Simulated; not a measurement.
# Er2O: what a guessed cell relaxes into

Aim: relax a trial structure of Er2O and see where it ends.

Method: DFT PBE, scalar-relativistic, plane waves, PAW; 4f electrons in the core of a trivalent norm-conserving potential.

1 further run of the same task is left out (it didn't finish). Runs told in other sessions of the task aren't counted.

### Step 1. The system as given

The structure is tetragonal, space group P4_2/mmc (No. 131). Conventional cell: a = 3.317 Å, b = 3.317 Å, c = 12.424 Å, α = 90.00°, β = 90.00°, γ = 90.00°. Around Er (site symmetry 2mm) lie 2 O at 2.18 Å. O (site symmetry -4m2) is surrounded by 4 Er at 2.18 Å.

As a file:

```xyz
6
Lattice="3.3168 0.0000 0.0000 0.0000 3.3168 0.0000 0.0000 0.0000 12.4242" Properties=species:S:1:pos:R:3 pbc="T T T"
Er    0.0000    1.6584   10.7360
Er    1.6584    0.0000    4.5239
Er    1.6584    0.0000    7.9003
Er    0.0000    1.6584    1.6882
O     0.0000    0.0000    9.3182
O     0.0000    0.0000    3.1061
```

Recipe of the guess: species swapped into a database cell of AuI2 (P4_2/mmc, No. 131), with O on the Au sites and Er on the I sites. The dimensions are guesses.

### Step 2. A first look at the guess

input.yaml

```yaml
crystal:
  lattice:
    - [3.31675595, 0.0, 0.0]
    - [0.0, 3.31675595, 0.0]
    - [0.0, 0.0, 12.42423013]
  atoms:
    - { symbol: Er, position: [0.0, 0.5, 0.86411846] }
    - { symbol: Er, position: [0.5, 0.0, 0.36411846] }
    - { symbol: Er, position: [0.5, 0.0, 0.63588154] }
    - { symbol: Er, position: [0.0, 0.5, 0.13588154] }
    - { symbol: O, position: [0.0, 0.0, 0.75] }
    - { symbol: O, position: [0.0, 0.0, 0.25] }
basis:
  ecutwfc: 770
kpoints:
  mp_grid: { grid: [6, 6, 2] }
hamiltonian:
  xc: pbe
  pseudopotentials:
    kind: paw
    paw: { Er: "pseudopotentials/pbe/nc/lanthanide_3plus/Er.nc.paw" }
scf:
  occupations: { method: gaussian, width: 0.1 }
  lower_state_search: "off"
output:
  forces: true
  stress: true
  eigenvalues: true
```

On the command line:

```bash
> dft run input.yaml --threads 1 --pin off --max-ram 2560MiB --backend cpu --events-out ev --progress --plain --runs-dir out
```

Output, shortened:

```text
[...]
SCF converged after 10 iterations
Free energy (F): -6053.158841 eV
[...]
E sigma→0 (E₀):  -6053.151571 eV
Entropy (-TS):   -0.014539 eV (-2.423 meV/atom)
Fermi energy:    10.398107 eV
[...]
--- Forces (eV/Å), atoms counted from 1 ---
  atom   1  Er    -0.00000000     0.00000000    -0.74344561
  atom   2  Er     0.00000000     0.00000000    -0.74344561
  atom   3  Er     0.00000000     0.00000000     0.74344561
  atom   4  Er     0.00000000     0.00000000     0.74344561
  atom   5  O      0.00000000     0.00000000    -0.00000000
  atom   6  O      0.00000000     0.00000000     0.00000000
[...]
--- Stress (GPa, compression-positive) ---
        6.232195       0.000000       0.000000
        0.000000       6.232195       0.000000
        0.000000       0.000000      -3.324636
  P = ⅓ Tr σ = 3.0466 GPa (30.466 kbar)
--- Band table (eV; the first three rows and the last of 20) ---
[...]
```

Run time: 16 s. Hardware: 1 thread of Intel Xeon at 2.70GHz, shared host; peak memory 0.54 GiB.

From the probe: pressure 3.0 GPa, largest force 0.74 eV/Å, gap on this mesh none (metal). A cheap, loose relaxation comes first.

### Step 3. Coarse relaxation

input.yaml: that of step 2 with these lines changed.

```diff
@@ -28 +28,6 @@
   eigenvalues: true
+relax:
+  adjacent_minimum: "off"
+  f_tol: 0.04
+  max_steps: 70
+  cell: { stress_tol: 0.4 }
```

On the command line:

```bash
> dft run input.yaml --threads 1 --pin off --max-ram 2560MiB --backend cpu --events-out ev --progress --plain --runs-dir out
```

Output:

```text
Warning: RAYON_NUM_THREADS=1 ignored (pool sized by the plan → 1); use --threads N
Er: read from a norm-conserving record beside PAW files; such a site has no one-centre terms, and under a hybrid no exact exchange with its core (scaled_semilocal), whatever hamiltonian.pseudopotentials.frozen_core_exchange says
Engine: dft, x86_64-unknown-linux-gnu
Pseudopotentials: kind: paw
Pseudopotential: Er, nc, valence charge 11, recommended cutoff 761.918815 eV (normal), <dir>
Pseudopotential: O, paw, valence charge 6, recommended cutoff 420 eV (normal), O.paw
Functional definition: PBE
  parameter kappa = 0.804
  parameter beta = 0.06672455060314922
  exchange = pbe_x(kappa = kappa, mu = beta*pi^2/3)
  correlation = pbe_c(beta = beta)
Crystal: 6 atoms, lattice volume = 136.677 Å³
Basis set: ecut = 770 eV, 6641 PW (Γ), exchange–correlation on 64×64×240 points (8 copies of the dense FFT grid, shifted against one another)
Bands: 34, of which v1, the nominal top of the filled ones, is band 28 counted from 1 (27 counted from 0)
Symmetry: 16 space group operations
Space group: P42/mmc (ITA 131), of the structure as read, at distance tolerance 5.2e-5 Å
k-points: 20 of 72
Non-local potential: Er, projectors of the file, l = 0: 2, l = 1: 2, l = 2: 2, l = 3: 1
Non-local potential: O, projectors of the file, l = 0: 2, l = 1: 2, l = 2: 1
PAW form: soft (Blöchl's): semilocal exchange-correlation on the pseudo side does not see the compensation charge
PAW one-centre angular grid: O, 110 points (default); XC on 64 Gauss nodes
Initial density: superposition of atomic densities (chi_scale 0.1, normalization cell, long waves kept (reshape's long-wave potential 0.29 eV rms))
Initial wavefunctions: pseudopotential atomic-orbital guess
Functional: x = pbe(κ = 0.804, μ = 0.2195149727645171), c = pbe(β = 0.06672455060314922)
SCF iter   1: F=—  HF=-6057.349780 eV  |F-HF|=—  |Δ(HF+E_count)|=         —  Δρ=1.00e-1  dr2=2.46e1  ethr=3.10e-3  ⟨swp⟩=7.2  Hψ=3187  notcnv=0
preconditioner: auto → Resta (q_TF=auto, 2.351 Å⁻¹)  ε∞=13.8  [insulator: Δε(μ)=0.126 eV  Ē_g=3.963 eV  σ=0.100 eV  W_gap=0.54  n_scr=28 (ndim 8)  ℏωp=14.2 eV  f_vac=0.000  D(μ)=4.03/eV (n_scr^D=28)  ε∞_Penn≈13.8]
SCF iter   2: F=—  HF=-6053.918392 eV  |F-HF|=—  |Δ(HF+E_count)|=    3.43e0  Δρ=4.38e-2  dr2=3.33e0  ethr=3.10e-3  ⟨swp⟩=5.5  Hψ=2041  notcnv=0  defer=17
preconditioner: auto → Kerker (q_TF=auto, 2.351 Å⁻¹)  [metal: Δε(μ)=0.114 eV  Ē_g=5.282 eV  σ=0.100 eV  W_gap=0.50  n_scr=28 (ndim 8)  ℏωp=14.2 eV  f_vac=0.000  D(μ)=2.15/eV (n_scr^D=6)]
SCF iter   3: F=—  HF=-6053.472608 eV  |F-HF|=—  |Δ(HF+E_count)|=   4.46e-1  Δρ=1.63e-2  dr2=1.63e0  ethr=3.10e-3  ⟨swp⟩=3.1  Hψ=1256  notcnv=0  defer=13
SCF iter   4: F=—  HF=-6053.239797 eV  |F-HF|=—  |Δ(HF+E_count)|=   2.33e-1  Δρ=8.55e-3  dr2=4.42e-1  ethr=2.90e-3  ⟨swp⟩=2.5  Hψ=784  notcnv=0  defer=12
SCF iter   5: F=—  HF=-6053.161845 eV  |F-HF|=—  |Δ(HF+E_count)|=   7.80e-2  Δρ=2.41e-3  dr2=2.50e-2  ethr=7.90e-4  ⟨swp⟩=3.2  Hψ=1086  notcnv=0  defer=12
SCF iter   6: F=—  HF=-6053.158887 eV  |F-HF|=—  |Δ(HF+E_count)|=   2.96e-3  Δρ=6.35e-4  dr2=8.96e-4  ethr=4.47e-5  ⟨swp⟩=2.1  Hψ=950  notcnv=0  defer=12
SCF iter   7: F=—  HF=-6053.158883 eV  |F-HF|=—  |Δ(HF+E_count)|=   3.68e-6  Δρ=1.53e-4  dr2=4.76e-5  ethr=1.60e-6  ⟨swp⟩=2.5  Hψ=1086  notcnv=0  defer=12
SCF iter   8: F=—  HF=-6053.158841 eV  |F-HF|=—  |Δ(HF+E_count)|=   4.19e-5  Δρ=3.79e-5  dr2=1.89e-6  ethr=8.51e-8  ⟨swp⟩=2.2  Hψ=1170  notcnv=0  defer=12
SCF iter   9: F=—  HF=-6053.158841 eV  |F-HF|=—  |Δ(HF+E_count)|=   2.15e-7  Δρ=2.01e-5  dr2=6.78e-7  ethr=3.37e-9  ⟨swp⟩=2.3  Hψ=1226  notcnv=0  defer=12
SCF iter  10: F=-6053.158841 eV  HF=-6053.158841 eV  |F-HF|=2.13e-10  |Δ(HF+E_count)|=   1.36e-7  Δρ=1.95e-6  dr2=5.52e-9  ethr=1.79e-10  ⟨swp⟩=11.1  Hψ=3859  notcnv=0
SCF 1 converged in 10 iterations: F = -6053.158841 eV  dr2 = 5.52e-9
relax step   1: F+E_penalty+E_count = -6053.15884060 eV  Δ(F+E_penalty+E_count) = +0.000e0 eV  max|allowed force component| = 7.434e-1 eV/Å  Δτ_max = 0.0000 Å  P = +3.047 GPa  Ω = 136.677 Å³  (10 SCF iters, dr2 threshold 1.00e-7 eV, accepted)
Crystal: 6 atoms, lattice volume = 149.405 Å³
Basis set: ecut = 770 eV, 7231 PW (Γ), exchange–correlation on 64×64×240 points (8 copies of the dense FFT grid, shifted against one another)
Initial density: handed on by an earlier stage of this run
Initial wavefunctions: those handed on with the density
SCF iter   1: F=—  HF=-6054.142400 eV  |F-HF|=—  |Δ(HF+E_count)|=         —  Δρ=1.98e-2  dr2=2.03e0  ethr=3.10e-3  ⟨swp⟩=9.8  Hψ=3575  notcnv=0
preconditioner: auto → Kerker (q_TF=auto, 2.317 Å⁻¹)  [metal: Δε(μ)=0.112 eV  Ē_g=5.706 eV  σ=0.100 eV  W_gap=0.48  n_scr=28 (ndim 8)  ℏωp=13.6 eV  f_vac=0.000  D(μ)=2.66/eV (n_scr^D=6)]
SCF iter   2: F=—  HF=-6053.890266 eV  |F-HF|=—  |Δ(HF+E_count)|=   2.52e-1  Δρ=1.08e-2  dr2=7.63e-1  ethr=3.10e-3  ⟨swp⟩=2.7  Hψ=956  notcnv=0  defer=13
SCF iter   3: F=—  HF=-6053.763118 eV  |F-HF|=—  |Δ(HF+E_count)|=   1.27e-1  Δρ=8.24e-3  dr2=1.40e-1  ethr=1.36e-3  ⟨swp⟩=3.1  Hψ=1036  notcnv=0  defer=17
SCF iter   4: F=—  HF=-6053.735878 eV  |F-HF|=—  |Δ(HF+E_count)|=   2.72e-2  Δρ=2.08e-3  dr2=7.34e-3  ethr=2.51e-4  ⟨swp⟩=2.6  Hψ=1061  notcnv=0  defer=20
SCF iter   5: F=—  HF=-6053.735806 eV  |F-HF|=—  |Δ(HF+E_count)|=   7.19e-5  Δρ=9.78e-4  dr2=4.14e-3  ethr=1.31e-5  ⟨swp⟩=2.1  Hψ=995  notcnv=0  defer=18
SCF iter   6: F=—  HF=-6053.735052 eV  |F-HF|=—  |Δ(HF+E_count)|=   7.54e-4  Δρ=2.64e-4  dr2=1.25e-4  ethr=7.39e-6  ⟨swp⟩=2.0  Hψ=746  notcnv=0  defer=18
SCF iter   7: F=—  HF=-6053.735044 eV  |F-HF|=—  |Δ(HF+E_count)|=   7.91e-6  Δρ=5.02e-5  dr2=3.66e-6  ethr=2.23e-7  ⟨swp⟩=2.4  Hψ=1148  notcnv=0  defer=18
SCF iter   8: F=-6053.735044 eV  HF=-6053.735044 eV  |F-HF|=2.93e-8  |Δ(HF+E_count)|=   1.25e-7  Δρ=1.21e-5  dr2=2.72e-7  ethr=1.07e-9  ⟨swp⟩=11.7  Hψ=3592  notcnv=0
the search or the solves at the SCF's close seem to have found levels that the self-consistency loop had missed (the run counts 2). By its estimate they hold under 1e-12 electrons; where the run keeps them, the occupations were computed again with them
SCF 2 converged in 8 iterations: F = -6053.735044 eV  dr2 = 2.72e-7
relax step   2: F+E_penalty+E_count = -6053.73504403 eV  Δ(F+E_penalty+E_count) = -5.762e-1 eV  max|allowed force component| = 2.657e-1 eV/Å  Δτ_max = 0.1085 Å  P = +0.631 GPa  Ω = 149.405 Å³  energy of the carried Pulay correction = -7.742e-4 eV  (8 SCF iters, dr2 threshold 6.00e-7 eV, accepted)
Crystal: 6 atoms, lattice volume = 152.226 Å³
Basis set: ecut = 770 eV, 7353 PW (Γ), exchange–correlation on 64×64×240 points (8 copies of the dense FFT grid, shifted against one another)
iter 1 solved again at ethr=3.83e-4 eV; its pass at ethr=3.10e-3 eV (dr2=2.14e-1 eV) is discarded
SCF iter   1: F=—  HF=-6053.985750 eV  |F-HF|=—  |Δ(HF+E_count)|=         —  Δρ=8.25e-3  dr2=2.16e-1  ethr=3.83e-4  ⟨swp⟩=1.1  Hψ=4341  notcnv=0
preconditioner: auto → Kerker (q_TF=auto, 2.309 Å⁻¹)  [metal: Δε(μ)=0.065 eV  Ē_g=5.419 eV  σ=0.100 eV  W_gap=0.36  n_scr=28 (ndim 8)  ℏωp=13.5 eV  f_vac=0.000  D(μ)=3.01/eV (n_scr^D=18)]
SCF iter   2: F=—  HF=-6053.959306 eV  |F-HF|=—  |Δ(HF+E_count)|=   2.64e-2  Δρ=4.81e-3  dr2=8.24e-2  ethr=3.83e-4  ⟨swp⟩=1.1  Hψ=691  notcnv=0
SCF iter   3: F=—  HF=-6053.945699 eV  |F-HF|=—  |Δ(HF+E_count)|=   1.36e-2  Δρ=2.90e-3  dr2=1.52e-2  ethr=1.47e-4  ⟨swp⟩=2.0  Hψ=865  notcnv=0
SCF iter   4: F=—  HF=-6053.942643 eV  |F-HF|=—  |Δ(HF+E_count)|=   3.06e-3  Δρ=7.55e-4  dr2=1.17e-3  ethr=2.72e-5  ⟨swp⟩=2.0  Hψ=906  notcnv=0
SCF iter   5: F=—  HF=-6053.942602 eV  |F-HF|=—  |Δ(HF+E_count)|=   4.05e-5  Δρ=3.00e-4  dr2=2.94e-4  ethr=2.09e-6  ⟨swp⟩=2.1  Hψ=1056  notcnv=0
SCF iter   6: F=—  HF=-6053.942759 eV  |F-HF|=—  |Δ(HF+E_count)|=   1.57e-4  Δρ=8.38e-5  dr2=2.40e-5  ethr=5.25e-7  ⟨swp⟩=2.1  Hψ=824  notcnv=0
SCF iter   7: F=-6053.942755 eV  HF=-6053.942755 eV  |F-HF|=8.93e-8  |Δ(HF+E_count)|=   3.26e-6  Δρ=1.80e-5  dr2=4.47e-7  ethr=1.07e-9  ⟨swp⟩=9.1  Hψ=3849  notcnv=0
the search or the solves at the SCF's close seem to have found levels that the self-consistency loop had missed (the run counts 1). By its estimate they hold under 1e-12 electrons; where the run keeps them, the occupations were computed again with them
SCF 3 converged in 7 iterations: F = -6053.942755 eV  dr2 = 4.47e-7
relax step   3: F+E_penalty+E_count = -6053.94275533 eV  Δ(F+E_penalty+E_count) = -2.077e-1 eV  max|allowed force component| = 2.227e-1 eV/Å  Δτ_max = 0.0241 Å  P = +0.508 GPa  Ω = 152.226 Å³  energy of the carried Pulay correction = -9.366e-4 eV  (7 SCF iters, dr2 threshold 6.00e-7 eV, accepted)
[... 13 lines left out ...]
relax step   4: F+E_penalty+E_count = -6053.95487260 eV  Δ(F+E_penalty+E_count) = -1.212e-2 eV  max|allowed force component| = 1.895e-1 eV/Å  Δτ_max = 0.0571 Å  P = -0.016 GPa  Ω = 158.065 Å³  energy of the carried Pulay correction = -1.263e-3 eV  (7 SCF iters, dr2 threshold 6.00e-7 eV, accepted)
[... 12 lines left out ...]
relax step   5: F+E_penalty+E_count = -6053.96279264 eV  Δ(F+E_penalty+E_count) = -7.920e-3 eV  max|allowed force component| = 5.600e-2 eV/Å  Δτ_max = 0.0244 Å  P = -0.320 GPa  Ω = 156.695 Å³  energy of the carried Pulay correction = -1.188e-3 eV  (6 SCF iters, dr2 threshold 6.00e-7 eV, accepted)
[... 11 lines left out ...]
relax step   6: F+E_penalty+E_count = -6053.96360289 eV  Δ(F+E_penalty+E_count) = -8.103e-4 eV  max|allowed force component| = 1.465e-3 eV/Å  Δτ_max = 0.0016 Å  P = +0.003 GPa  Ω = 156.084 Å³  energy of the carried Pulay correction = -1.154e-3 eV  (6 SCF iters, dr2 threshold 1.96e-7 eV, accepted)
Basis set: ecut = 770 eV, 7577 PW (Γ), exchange–correlation on 72×72×216 points (8 copies of the dense FFT grid, shifted against one another)
Initial wavefunctions: pseudopotential atomic-orbital guess (no wavefunctions were taken with the density)
iter 1 solved again at ethr=1.78e-7 eV; its pass at ethr=3.10e-3 eV (dr2=9.94e-5 eV) is discarded
SCF iter   1: F=—  HF=-6053.975820 eV  |F-HF|=—  |Δ(HF+E_count)|=         —  Δρ=4.09e-4  dr2=1.52e-5  ethr=1.78e-7  ⟨swp⟩=4.1  Hψ=5424  notcnv=0
preconditioner: auto → Kerker (q_TF=auto, 2.300 Å⁻¹)  [metal: Δε(μ)=0.052 eV  Ē_g=5.305 eV  σ=0.100 eV  W_gap=0.29  n_scr=28 (ndim 8)  ℏωp=13.3 eV  f_vac=0.000  D(μ)=3.77/eV (n_scr^D=26)]
SCF iter   2: F=—  HF=-6053.975925 eV  |F-HF|=—  |Δ(HF+E_count)|=   1.05e-4  Δρ=2.13e-4  dr2=4.09e-6  ethr=2.72e-8  ⟨swp⟩=2.0  Hψ=1129  notcnv=0
SCF iter   3: F=—  HF=-6053.976148 eV  |F-HF|=—  |Δ(HF+E_count)|=   2.23e-4  Δρ=3.51e-6  dr2=1.04e-8  ethr=7.31e-9  ⟨swp⟩=2.1  Hψ=1182  notcnv=0
SCF iter   4: F=-6053.976148 eV  HF=-6053.976148 eV  |F-HF|=2.14e-9  |Δ(HF+E_count)|=   8.89e-9  Δρ=1.52e-6  dr2=2.92e-9  ethr=6.86e-12  ⟨swp⟩=8.4  Hψ=3361  notcnv=0
SCF 7 converged in 4 iterations: F = -6053.976148 eV  dr2 = 2.92e-9
relax step   7: F+E_penalty+E_count = -6053.97614764 eV  Δ(F+E_penalty+E_count) = -1.254e-2 eV  max|allowed force component| = 1.417e-3 eV/Å  Δτ_max = 0.0000 Å  P = +0.163 GPa  Ω = 156.084 Å³  stress off target by 2.16e-1 GPa  SCF on the basis re-selected at this cell (its energy is not comparable with the rows above)  (4 SCF iters)
basis re-selected at this cell: Δ(F+E_penalty+E_count) = -1.254e-2 eV, ΔP = +0.160 GPa vs the last step (what re-selecting the basis moved, of the pressure what is left beyond the Pulay correction that the steps carried, after the strain that the cell walked since its last selection, with what the two solves' SCF thresholds leave and, on support functions, any second-order correction that the steps lacked; it is no measure of the basis error at this ecutwfc). The dense FFT grid was sized anew with the basis: this SCF ran on 36×36×108 points, the steps before it on 32×32×120, so part of this shift can come from that change (see relax.cell in the input reference). This SCF's stress stands 2.16e-1 GPa from its target on what of the cell is left free (relax.cell.stress_tol is 4.00e-1 GPa) and its largest allowed force component is 1.42e-3 eV/Å (relax.f_tol is 4.00e-2 eV/Å): within both
SCF converged after 4 iterations
Free energy (F): -6053.976148 eV
Harris-Foulkes:  -6053.976148 eV  (|F-HF|=2.14e-9)
Internal energy: -6053.957277 eV  (E = F + TS)
E sigma→0 (E₀):  -6053.966712 eV
Entropy (-TS):   -0.018870 eV (-3.145 meV/atom)
Fermi energy:    8.623332 eV
--- Per-component energies (eV) ---
  E_band       = -688.561605
  E_kinetic    = 1565.159257
  E_local      = -4196.527058  (includes V_loc(G=0)·N_el)
  E_nonlocal   = 73.154773
  E_hartree    = 1479.856215
  E_xc         = -1401.392304
  E_vxc        = -1018.061935  (∫ρ·V_xc dr)
  E_paw        = -316.677713  (= ΣΔE_a)
  E_vpaw       = -72.000484  (= ΣTr[D̂ρ^β])
  E_aug_tail   = 0.000338  (compensation charges beyond the density's cutoff)
  E_ewald      = -3257.530784
  E_smearing   = -0.018870  (= −TS)
  E_closure    = 0.000000  (closes the sum)
  Σ components = -6053.976148   (vs F -6053.976148, Δ=0.00e0)
--- Forces (eV/Å), atoms counted from 1 ---
  atom   1  Er    -0.00000000     0.00000000     0.00141652
  atom   2  Er     0.00000000     0.00000000     0.00141652
  atom   3  Er     0.00000000     0.00000000    -0.00141652
  atom   4  Er    -0.00000000     0.00000000    -0.00141652
  atom   5  O     -0.00000000     0.00000000     0.00000000
  atom   6  O     -0.00000000     0.00000000    -0.00000000
  max |Σ_I F_I| component: 4.85e-26 eV/Å
--- Stress (GPa, compression-positive) ---
        0.216189       0.000000       0.000000
        0.000000       0.216189       0.000000
        0.000000       0.000000       0.055608
  P = ⅓ Tr σ = 0.1627 GPa (1.627 kbar)
--- Band table (eV; the first three rows and the last of 20) ---
  k-point 0: bands = ["-42.6323", "-42.6253", "-42.5953", "-42.5883", "-17.0934", "-16.9621", "-16.5133", "-16.5133", "-16.5003", "-16.5003", "-16.4761", "-16.3193", "-16.2466", "-16.2466", "-16.2328", "-16.2328", "-11.0088", "-10.9768", "1.6791", "1.7632", "2.8261", "2.8261", "2.8592", "2.8592", "4.8474", "6.1373", "6.3637", "8.2218", "8.4863", "8.5313", "10.4702", "10.7365", "11.7960", "11.7960"]
  k-point 1: bands = ["-42.6291", "-42.6291", "-42.5915", "-42.5915", "-17.0356", "-17.0356", "-16.5120", "-16.5120", "-16.5018", "-16.5018", "-16.3899", "-16.3899", "-16.2450", "-16.2450", "-16.2343", "-16.2343", "-10.9927", "-10.9927", "1.7199", "1.7199", "2.8290", "2.8290", "2.8563", "2.8563", "5.2295", "5.2295", "7.5032", "7.5032", "8.5843", "8.5843", "10.5045", "10.5045", "11.8052", "11.8052"]
  k-point 2: bands = ["-42.6272", "-42.6203", "-42.5952", "-42.5882", "-17.1251", "-17.0223", "-16.6151", "-16.5577", "-16.5022", "-16.4893", "-16.4603", "-16.3328", "-16.2956", "-16.2658", "-16.2473", "-16.2336", "-10.8976", "-10.8702", "1.9065", "1.9835", "2.6768", "2.7725", "2.7993", "2.8309", "5.3857", "6.5904", "6.6128", "8.5149", "8.5588", "8.7499", "10.3206", "10.7930", "11.2034", "11.2344"]
  k-point 19: bands = ["-42.5934", "-42.5934", "-42.5865", "-42.5865", "-17.4871", "-17.4871", "-16.6033", "-16.6033", "-16.5966", "-16.5966", "-16.5471", "-16.5471", "-16.4523", "-16.4523", "-16.3569", "-16.3569", "-10.2382", "-10.2382", "2.4286", "2.4286", "2.4868", "2.4868", "3.7007", "3.7007", "8.2051", "8.2051", "8.9289", "8.9289", "9.3741", "9.3741", "9.4276", "9.4276", "10.1490", "10.1490"]
--- Relaxed structure (6 steps of the walk, 6 accepted, 1 SCFs on fresh bases) ---
  F+E_penalty+E_count = -6053.97614764 eV   max|allowed force component| = 1.417e-3 eV/Å   (the final SCF, on the basis selected at the relaxed cell)
  cell:  # Å, volume = 156.0835 Å³
    - [3.6415606230293562, 9.300716907105329e-35, 0.0]
    - [9.300716907105329e-35, 3.6415606230293562, 0.0]
    - [0.0, 0.0, 11.770147721165495]
  atoms:
    - { symbol: Er, position: [8.044654125928327e-35, 0.5, 0.8506844095729931] }
    - { symbol: Er, position: [0.5, 6.048612124758138e-36, 0.35068440957299324] }
    - { symbol: Er, position: [0.5, 6.048612124758138e-36, 0.6493155904270067] }
    - { symbol: Er, position: [6.230070488500885e-35, 0.5, 0.14931559042700676] }
    - { symbol: O, position: [5.141320306044419e-35, 6.04861212475814e-36, 0.75] }
    - { symbol: O, position: [5.141320306044419e-35, -2.2984726074080932e-35, 0.25] }
```

It took 2 min on 1 thread of Intel Xeon at 2.70GHz, shared host; peak memory 0.59 GiB.

The steps of the relaxation:

| step | energy from step 1 (eV/cell) | largest force component (eV/Å) | pressure (GPa) | volume (Å³) |
| --- | --- | --- | --- | --- |
| 1 | 0.0000 | 0.7434 | 3.05 | 136.68 |
| 2 | -0.5762 | 0.2657 | 0.63 | 149.40 |
| 3 | -0.7839 | 0.2227 | 0.51 | 152.23 |
| 4 | -0.7960 | 0.1895 | -0.02 | 158.07 |
| 5 | -0.8040 | 0.0560 | -0.32 | 156.69 |
| 6 | -0.8048 | 0.0015 | 0.00 | 156.08 |
| 7 | -0.8173 | 0.0014 | 0.16 | 156.08 |

Step 1 is the start. Step 7 repeats the geometry before it on a plane-wave basis chosen anew for that cell, so its energy need not be comparable with the rows above.

|  | before | after | change |
| --- | --- | --- | --- |
| a (Å) | 3.317 | 3.642 | +9.8 % |
| b (Å) | 3.317 | 3.642 | +9.8 % |
| c (Å) | 12.424 | 11.770 | -5.3 % |
| volume (Å³/atom) | 22.78 | 26.01 | +14.2 % |
| shortest distance (Å) | 2.182 | 2.172 | -0.4 % |
| space group (0.01 Å) | P4_2/mmc | P4_2/mmc | same |


Forces and stress were held to the start's 16 operations: a distortion of lower symmetry was not tested.

(Part 1 of 3 ends here.)
